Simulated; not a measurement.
# ClH₄N₃W: single points with varied inputs

How do the results and run time of ClH₄N₃W respond when the settings are drawn wide?

Computed with an electronic-structure code, Gaussian basis. Level: the settings change from run to run.

## Step 1: The relaxed structure

An earlier PBE0-D4 in a triple-zeta def2 set relaxation fixed the geometry. W takes a core potential in def2 sets; no spin-orbit term is included.

SMILES `[NH]=[W](=[NH])([NH2])[Cl]`, 9 atoms, charge 0, spin multiplicity 1.

Atoms are counted from 1 here; the program's logs count them from 0.

Bond lengths: N1–W2 1.748 Å, N1–H6 1.008 Å, W2–N3 1.748 Å, W2–N4 1.941 Å, W2–Cl5 2.301 Å, N3–H7 1.008 Å, N4–H8 1.008 Å, N4–H9 1.008 Å. Angles: W2–N1–H6 156.5°, N1–W2–N3 113.4°, N1–W2–N4 106.7°, N1–W2–Cl5 108.8°, N3–W2–N4 106.7°, N3–W2–Cl5 108.8°, N4–W2–Cl5 112.5°, W2–N3–H7 156.3°, W2–N4–H8 123.2°, W2–N4–H9 123.2°, H8–N4–H9 111.5°.

## Step 2: PBEsol/def2-TZVPD

Options: multiplicity 3, relativity set to none, the search for lower states set to full.

in.yaml reads:

```yaml
crystal:
  periodic: [false, false, false]
  atoms:
    - {symbol: N, position_ang: [-1.192448, 1.225527, -0.384071]}
    - {symbol: W, position_ang: [0.258377, 0.375956, 0.092899]}
    - {symbol: N, position_ang: [1.237987, -0.140403, -1.259279]}
    - {symbol: N, position_ang: [-0.313649, -1.233021, 1.014822]}
    - {symbol: Cl, position_ang: [1.518001, 1.757731, 1.434511]}
    - {symbol: H, position_ang: [-1.844618, 1.655950, -1.020544]}
    - {symbol: H, position_ang: [1.503182, -0.225371, -2.227892]}
    - {symbol: H, position_ang: [0.153852, -2.120944, 0.916126]}
    - {symbol: H, position_ang: [-1.232183, -1.341625, 1.416329]}
basis:
  gaussian: {orbitals: def2-TZVPD}
magnetization: {spin_polarized: true, initial_magnetization: 2}
hamiltonian: {xc: {name: PBEsol}, pseudopotentials: {relativity: none}}
scf: {lower_state_search: full}
```

Launch:

```sh
dft run in.yaml --threads 4 --pin off --events-out ev --progress --plain --max-ram 10444MiB
```

What it wrote:

```text
Functional definition: PBEsol
  name "PBEsol"
  cite "Perdew et al., Phys. Rev. Lett. 100, 136406 (2008) doi:10.1103/PhysRevLett.100.136406"
  cite "Perdew, Burke & Ernzerhof, Phys. Rev. Lett. 77, 3865 (1996) doi:10.1103/PhysRevLett.77.3865"
  parent pbesol
  exchange = pbesol_x
  correlation = pbesol_c
1367 factors; their error is unknown
mean field evaluation 1: about -18800.4935 eV, gradient 9.4e1 eV
mean field evaluation 2: about -18388.3442 eV, gradient 2.6e2 eV
mean field evaluation 4: about -18828.1790 eV, gradient 4.3e1 eV
mean field evaluation 8: about -18837.9776 eV, gradient 9.6e0 eV
mean field evaluation 16: about -18838.5140 eV, gradient 4.2e-2 eV
mean field evaluation 32: about -18838.4937 eV, gradient 3.4e-3 eV
mean field evaluation 64: about -18836.4237 eV, gradient 9.7e0 eV
mean field evaluation 96: about -18838.2360 eV, gradient 3.8e0 eV
mean field evaluation 128: about -18837.0124 eV, gradient 3.9e0 eV
mean field evaluation 160: about -18838.4936 eV, gradient 9.9e-3 eV
mean field evaluation 192: about -18808.3721 eV, gradient 4.7e1 eV
mean field evaluation 224: about -18685.9116 eV, gradient 3.5e2 eV
mean field evaluation 256: about -17897.1114 eV, gradient 3.3e2 eV
mean field evaluation 288: about -18838.4937 eV, gradient 5.7e-3 eV
mean field evaluation 320: about -18837.5842 eV, gradient 1.3e1 eV
mean field evaluation 352: about -17590.9484 eV, gradient 3.8e2 eV
mean field evaluation 384: about -18812.4270 eV, gradient 2.5e1 eV
mean field -18838.49368841 eV, -692.3018738594 hartree, gradient 8.5e-6 eV, S^2 2.004104; 15 other end points of the search recorded, 0 dependent functions left out
reference -18838.49377642 eV, -692.3018770937 hartree; 29, 27 occupied and 207, 209 virtual orbitals, 1367 factors
Total energy: -18838.49377642 eV, -692.3018770937 hartree
```

It took 99 s on 4 threads of Arm Neoverse V2, shared host; peak memory 0.93 GiB.

⟨S²⟩ 2.004.

## Step 3: wB97/def2-mTZVPP

Options: coordinates scaled by 1.12.

in.yaml reads:

```yaml
crystal:
  periodic: [false, false, false]
  atoms:
    - {symbol: N, position_ang: [-1.335542, 1.372590, -0.430159]}
    - {symbol: W, position_ang: [0.289382, 0.421071, 0.104046]}
    - {symbol: N, position_ang: [1.386546, -0.157251, -1.410393]}
    - {symbol: N, position_ang: [-0.351287, -1.380984, 1.136600]}
    - {symbol: Cl, position_ang: [1.700161, 1.968659, 1.606652]}
    - {symbol: H, position_ang: [-2.065972, 1.854664, -1.143009]}
    - {symbol: H, position_ang: [1.683564, -0.252416, -2.495239]}
    - {symbol: H, position_ang: [0.172314, -2.375457, 1.026062]}
    - {symbol: H, position_ang: [-1.380045, -1.502620, 1.586288]}
basis:
  gaussian: {orbitals: def2-mTZVPP}
hamiltonian: {xc: {name: wB97}}
```

Same command.

What it wrote, cut to the lines that bear on the results:

```text
Functional definition: wB97
  name "wB97"
  cite "Chai & Head-Gordon, J. Chem. Phys. 128, 084106 (2008) doi:10.1063/1.2834918"
  cite "Becke, J. Chem. Phys. 107, 8554 (1997) doi:10.1063/1.475007"
[...]
  # The coefficients of nought are those of the uniform gas.
[...]
      + integral(e_c_pw_opposite_spin*poly(b97_u_opposite, 1, cos1, cos2, cos3, cos4))
1298 factors; their error is unknown
504 factors; integrals over basis functions are off by at most 2.5e-5 eV
[...]
mean field -18883.30931951 eV, -693.9488179251 hartree, gradient 7.2e-5 eV, S^2 0.000000; 0 other end points of the search recorded, 0 dependent functions left out
reference -18883.30931014 eV, -693.9488175807 hartree; 28, 28 occupied and 127, 127 virtual orbitals, 1298 factors
Total energy: -18883.30931014 eV, -693.9488175807 hartree
```

Run time: 4.4 s. Hardware: 4 threads of Arm Neoverse V2, shared host.

## Step 4: PBEsol/def2-TZVP

Set apart from the defaults: charge +1, multiplicity 2, atoms shaken by 0.15 Å.

in.yaml reads:

```yaml
crystal:
  periodic: [false, false, false]
  atoms:
    - {symbol: N, position_ang: [-1.397907, 1.240875, -0.316398]}
    - {symbol: W, position_ang: [0.296659, 0.337880, 0.357886]}
    - {symbol: N, position_ang: [1.227869, -0.002418, -1.132664]}
    - {symbol: N, position_ang: [-0.458992, -1.137412, 0.887002]}
    - {symbol: Cl, position_ang: [1.632818, 1.475982, 1.586493]}
    - {symbol: H, position_ang: [-1.755142, 1.760190, -0.829277]}
    - {symbol: H, position_ang: [1.492779, -0.177125, -2.276624]}
    - {symbol: H, position_ang: [-0.014149, -2.180839, 1.006052]}
    - {symbol: H, position_ang: [-1.474302, -1.283446, 1.424260]}
basis:
  gaussian: {orbitals: def2-TZVP}
total_charge: 1
magnetization: {spin_polarized: true, initial_magnetization: 1}
hamiltonian: {xc: {name: PBEsol}}
output: {forces: true}
```

Same command.

What it wrote, cut to the lines that bear on the results:

```text
Functional definition: PBEsol
  name "PBEsol"
  cite "Perdew et al., Phys. Rev. Lett. 100, 136406 (2008) doi:10.1103/PhysRevLett.100.136406"
  cite "Perdew, Burke & Ernzerhof, Phys. Rev. Lett. 77, 3865 (1996) doi:10.1103/PhysRevLett.77.3865"
  parent pbesol
[...]
1221 factors; their error is unknown
[...]
mean field -18829.83932997 eV, -691.9838320530 hartree, gradient 2.2e-5 eV, S^2 0.769165; 5 other end points of the search recorded, 0 dependent functions left out
[...]
reference -18829.83936867 eV, -691.9838334751 hartree; 28, 27 occupied and 166, 167 virtual orbitals, 1221 factors
Total energy: -18829.83936867 eV, -691.9838334751 hartree
Atom 0 at    -1.397907     1.240875    -0.316398 Å, force    11.328152   -13.555451    12.924334 eV/Å
Atom 1 at     0.296659     0.337880     0.357886 Å, force    -1.223231     6.623643    -7.364473 eV/Å
Atom 2 at     1.227869    -0.002418    -1.132664 Å, force    -0.597714    -0.352592    -2.340020 eV/Å
Atom 3 at    -0.458992    -1.137412     0.887002 Å, force    -4.038195    -9.811278     4.747184 eV/Å
Atom 4 at     1.632818     1.475982     1.586493 Å, force     1.307989     1.033296     1.747106 eV/Å
Atom 5 at    -1.755142     1.760190    -0.829277 Å, force    -7.973303    12.088750   -11.571838 eV/Å
Atom 6 at     1.492779    -0.177125    -2.276624 Å, force    -0.653336     0.391923     4.068405 eV/Å
Atom 7 at    -0.014149    -2.180839     1.006052 Å, force    -0.991095     2.743877    -0.612878 eV/Å
Atom 8 at    -1.474302    -1.283446     1.424260 Å, force     2.840734     0.837833    -1.597821 eV/Å
Dipole moment:    -0.350109    -0.550463    -0.203202 e Å
```

It took 7 s on 4 threads of Arm Neoverse V2, shared host.

Largest force 21.889 eV/Å, ⟨S²⟩ 0.769.

## Step 5: PBE-QIDH/def2-mTZVPP

Options: atoms shaken by 0.03 Å.

in.yaml reads:

```yaml
crystal:
  periodic: [false, false, false]
  atoms:
    - {symbol: N, position_ang: [-1.211035, 1.220724, -0.343176]}
    - {symbol: W, position_ang: [0.267858, 0.370075, 0.091845]}
    - {symbol: N, position_ang: [1.268653, -0.176618, -1.194887]}
    - {symbol: N, position_ang: [-0.298384, -1.248397, 1.026838]}
    - {symbol: Cl, position_ang: [1.527082, 1.747514, 1.491240]}
    - {symbol: H, position_ang: [-1.852564, 1.649193, -0.965219]}
    - {symbol: H, position_ang: [1.449047, -0.241288, -2.282199]}
    - {symbol: H, position_ang: [0.140943, -2.073089, 0.947093]}
    - {symbol: H, position_ang: [-1.229524, -1.337663, 1.425264]}
basis:
  gaussian: {orbitals: def2-mTZVPP}
hamiltonian: {xc: {name: PBE-QIDH}}
output: {forces: true}
```

Launched as before.

What it wrote, cut to the lines that bear on the results:

```text
Functional definition: PBE-QIDH
  name "PBE-QIDH"
  cite "Brémond, Sancho-García, Pérez-Jiménez & Adamo, J. Chem. Phys. 141, 031101 (2014) doi:10.1063/1.4890314"
  cite "Perdew, Burke & Ernzerhof, Phys. Rev. Lett. 77, 3865 (1996) doi:10.1103/PhysRevLett.77.3865"
[...]
1490 factors; integrals over basis functions are off by at most 1.1e-3 eV
[...]
mean field -18859.11410852 eV, -693.0596603215 hartree, gradient 6.8e-6 eV, S^2 0.000000; 0 other end points of the search recorded, 0 dependent functions left out
8 core orbitals not correlated: weight in the atoms' cores, before any rotation towards them, 1.000 or more for the frozen orbitals, at most 0.000 for the correlated occupied ones
reference -18859.11411927 eV, -693.0596607164 hartree; 20, 20 occupied and 127, 127 virtual orbitals, 1490 factors
second order -34.83940138 eV of doubles, -0.00000000 eV of singles
[...]
Total energy: -18870.72725306 eV, -693.4864355117 hartree
Atom 0 at    -1.211035     1.220724    -0.343176 Å, force     0.439020    -0.254596     0.009313 eV/Å
Atom 1 at     0.267858     0.370075     0.091845 Å, force    -1.076311     0.467864     2.928719 eV/Å
Atom 2 at     1.268653    -0.176618    -1.194887 Å, force     1.588769    -0.713239    -5.518424 eV/Å
Atom 3 at    -0.298384    -1.248397     1.026838 Å, force    -2.303253     3.614674     0.384365 eV/Å
Atom 4 at     1.527082     1.747514     1.491240 Å, force    -0.042925    -0.042628    -0.155525 eV/Å
Atom 5 at    -1.852564     1.649193    -0.965219 Å, force    -0.513236     0.314573    -0.463189 eV/Å
Atom 6 at     1.449047    -0.241288    -2.282199 Å, force    -0.411158     0.131579     3.339993 eV/Å
Atom 7 at     0.140943    -2.073089     0.947093 Å, force     1.813610    -3.534981    -0.342156 eV/Å
Atom 8 at    -1.229524    -1.337663     1.425264 Å, force     0.505483     0.016753    -0.183096 eV/Å
Dipole moment:    -0.416942    -0.488931    -0.440046 e Å
```

Wall time 9 s (4 threads of Arm Neoverse V2, shared host); peak memory 0.57 GiB.

Largest force 5.787 eV/Å, dipole 3.74 D.

## Step 6: PBEsol/def2-TZVP

in.yaml reads:

```yaml
crystal:
  periodic: [false, false, false]
  atoms:
    - {symbol: N, position_ang: [-1.192448, 1.225527, -0.384071]}
    - {symbol: W, position_ang: [0.258377, 0.375956, 0.092899]}
    - {symbol: N, position_ang: [1.237987, -0.140403, -1.259279]}
    - {symbol: N, position_ang: [-0.313649, -1.233021, 1.014822]}
    - {symbol: Cl, position_ang: [1.518001, 1.757731, 1.434511]}
    - {symbol: H, position_ang: [-1.844618, 1.655950, -1.020544]}
    - {symbol: H, position_ang: [1.503182, -0.225371, -2.227892]}
    - {symbol: H, position_ang: [0.153852, -2.120944, 0.916126]}
    - {symbol: H, position_ang: [-1.232183, -1.341625, 1.416329]}
basis:
  gaussian: {orbitals: def2-TZVP}
hamiltonian: {xc: {name: PBEsol}}
output: {forces: true}
```

Same command.

What it wrote, cut to the lines that bear on the results:

```text
Functional definition: PBEsol
  name "PBEsol"
  cite "Perdew et al., Phys. Rev. Lett. 100, 136406 (2008) doi:10.1103/PhysRevLett.100.136406"
  cite "Perdew, Burke & Ernzerhof, Phys. Rev. Lett. 77, 3865 (1996) doi:10.1103/PhysRevLett.77.3865"
  parent pbesol
[...]
1221 factors; their error is unknown
[...]
mean field -18842.72077459 eV, -692.4572164111 hartree, gradient 6.8e-5 eV, S^2 0.000000; 0 other end points of the search recorded, 0 dependent functions left out
[...]
reference -18842.72081645 eV, -692.4572179495 hartree; 28, 28 occupied and 166, 166 virtual orbitals, 1221 factors
Total energy: -18842.72081645 eV, -692.4572179495 hartree
Atom 0 at    -1.192448     1.225527    -0.384071 Å, force    -0.278651     0.117393     0.108169 eV/Å
Atom 1 at     0.258377     0.375956     0.092899 Å, force     0.316078     0.053893     0.789404 eV/Å
Atom 2 at     1.237987    -0.140403    -1.259279 Å, force     0.250999    -0.180107    -0.082742 eV/Å
Atom 3 at    -0.313649    -1.233021     1.014822 Å, force     0.147226     0.322625    -0.094885 eV/Å
Atom 4 at     1.518001     1.757731     1.434511 Å, force    -0.026050    -0.020974    -0.039866 eV/Å
Atom 5 at    -1.844618     1.655950    -1.020544 Å, force    -0.337518     0.222199    -0.325570 eV/Å
Atom 6 at     1.503182    -0.225371    -2.227892 Å, force     0.139948    -0.046214    -0.497373 eV/Å
Atom 7 at     0.153852    -2.120944     0.916126 Å, force     0.241987    -0.430047    -0.054115 eV/Å
Atom 8 at    -1.232183    -1.341625     1.416329 Å, force    -0.454018    -0.038767     0.196977 eV/Å
Dipole moment:    -0.373728    -0.484755    -0.277838 e Å
```

It took 2 s on 4 threads of Arm Neoverse V2, shared host.

Largest force 0.852 eV/Å, dipole 3.23 D.

[end of part 1 of 2]
